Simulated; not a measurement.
# Rb2NiF6: a trial structure relaxed

Where does Rb2NiF6 go from the start given, structure reported for this formula (Fm-3m, No. 225)?

Method: DFT PBE, scalar-relativistic, plane waves, PAW.

**1. Starting point**

The structure is cubic, space group Fm-3m (No. 225). Conventional cell: a = 8.462 Å, b = 8.462 Å, c = 8.462 Å, α = 90.00°, β = 90.00°, γ = 90.00°. Rb (site symmetry -43m) has 12 F at 3.02 Å in its first shell of neighbours. Ni (site symmetry m-3m) is surrounded by 6 F at 1.71 Å. F (site symmetry 4mm) has 1 Ni at 1.71 Å in its first shell of neighbours.

Coordinates:

```cif
data_structure
_symmetry_space_group_name_H-M 'Fm-3m'
_symmetry_Int_Tables_number 225
_cell_length_a 8.4620
_cell_length_b 8.4620
_cell_length_c 8.4620
_cell_angle_alpha 90.000
_cell_angle_beta 90.000
_cell_angle_gamma 90.000
_cell_volume 605.93
loop_
_atom_site_label
_atom_site_type_symbol
_atom_site_symmetry_multiplicity
_atom_site_Wyckoff_symbol
_atom_site_fract_x
_atom_site_fract_y
_atom_site_fract_z
_atom_site_occupancy
Rb1 Rb 8 c 0.25000 0.75000 0.75000 1
Ni1 Ni 4 a 0.00000 0.00000 0.00000 1
F1 F 24 e 0.20200 0.00000 0.00000 1
```

**2. A first look at the start**

The input, input.yaml:

```yaml
crystal:
  lattice:
    - [0.0, 4.231, 4.231]
    - [4.231, 0.0, 4.231]
    - [4.231, 4.231, 0.0]
  atoms:
    - { symbol: Rb, position: [0.25, 0.25, 0.25] }
    - { symbol: Rb, position: [0.75, 0.75, 0.75] }
    - { symbol: Ni, position: [0.0, 0.0, 0.0], spin: 2.0 }
    - { symbol: F, position: [0.798, 0.202, 0.202] }
    - { symbol: F, position: [0.202, 0.798, 0.202] }
    - { symbol: F, position: [0.202, 0.798, 0.798] }
    - { symbol: F, position: [0.798, 0.202, 0.798] }
    - { symbol: F, position: [0.202, 0.202, 0.798] }
    - { symbol: F, position: [0.798, 0.798, 0.202] }
basis:
  ecutwfc: 420
kpoints:
  mp_grid: { grid: [4, 4, 4] }
hamiltonian:
  xc: pbe
scf:
  occupations: { method: gaussian, width: 0.1 }
  lower_state_search: "off"
output:
  forces: true
  stress: true
  eigenvalues: true
  populations: true
magnetization:
  spin_polarized: true
```

On the command line:

```sh
dft run input.yaml --threads 1 --pin off --max-ram 2560MiB --backend cpu --events-out ev --progress --plain --runs-dir out
```

The log of the run (excerpt; [...] marks lines left out):

```text
[...]
SCF converged after 13 iterations
Magnetization: 0.0000 μB (39.0000 up, 39.0000 down)
Absolute magnetization: 0.0000 μB (∫|ρ↑−ρ↓|, with the PAW one-centre terms)
Spin contamination: 0.0000 ħ² per cell (⟨S²⟩ above its minimum at these occupations)
[...]
Free energy (F): -17227.336135 eV
[...]
E sigma→0 (E₀):  -17227.336135 eV
Fermi energy:    3.124497 eV
[...]
--- Forces (eV/Å), atoms counted from 1 ---
  atom   1  Rb     0.00000000    -0.00000000    -0.00000000
  atom   2  Rb    -0.00000000    -0.00000000     0.00000000
  atom   3  Ni     0.00000000    -0.00000000    -0.00000000
  atom   4  F      2.56003408     0.00000000    -0.00000000
[...]
  atom   7  F      0.00000000    -2.56003408    -0.00000000
  atom   8  F      0.00000000     0.00000000     2.56003408
[...]
--- Stress (GPa, compression-positive) ---
       10.113977       0.000000      -0.000000
        0.000000      10.113977       0.000000
       -0.000000       0.000000      10.113977
  P = ⅓ Tr σ = 10.1140 GPa (101.140 kbar)
--- Band table (eV; the first three rows and the last of 16) ---
[...]
--- Löwdin populations: 9 sites ---
  site symbol       q [e]    m [muB]
     0     Rb      8.1496    -0.0000
     1     Rb      8.1496    -0.0000
     2     Ni     16.4529    -0.0000
     3      F      7.5023     0.0000
     4      F      7.5023     0.0000
     5      F      7.5023     0.0000
     6      F      7.5023     0.0000
     7      F      7.5023     0.0000
     8      F      7.5023     0.0000
  spilling = 0.003001 (of n_electrons = 78.000000)
```

Wall time 16 s (1 thread of Arm Neoverse V1, shared host); peak memory 0.45 GiB.

Per atom:

```tsv
atom	Löwdin electrons
Rb1	8.15
Rb2	8.15
Ni3	16.45
F4	7.50
F5	7.50
F6	7.50
F7	7.50
F8	7.50
F9	7.50
```

The Löwdin counts miss 0.23 of the 78 electrons, which the atomic orbitals do not span, so they are no charges.

Read-out: pressure 10.1 GPa, largest force 2.56 eV/Å, gap on this mesh 2.37 eV. With stress or forces this large, a rough relaxation on a coarse mesh goes ahead of the careful one.

(Part 1 of 4 ends here.)
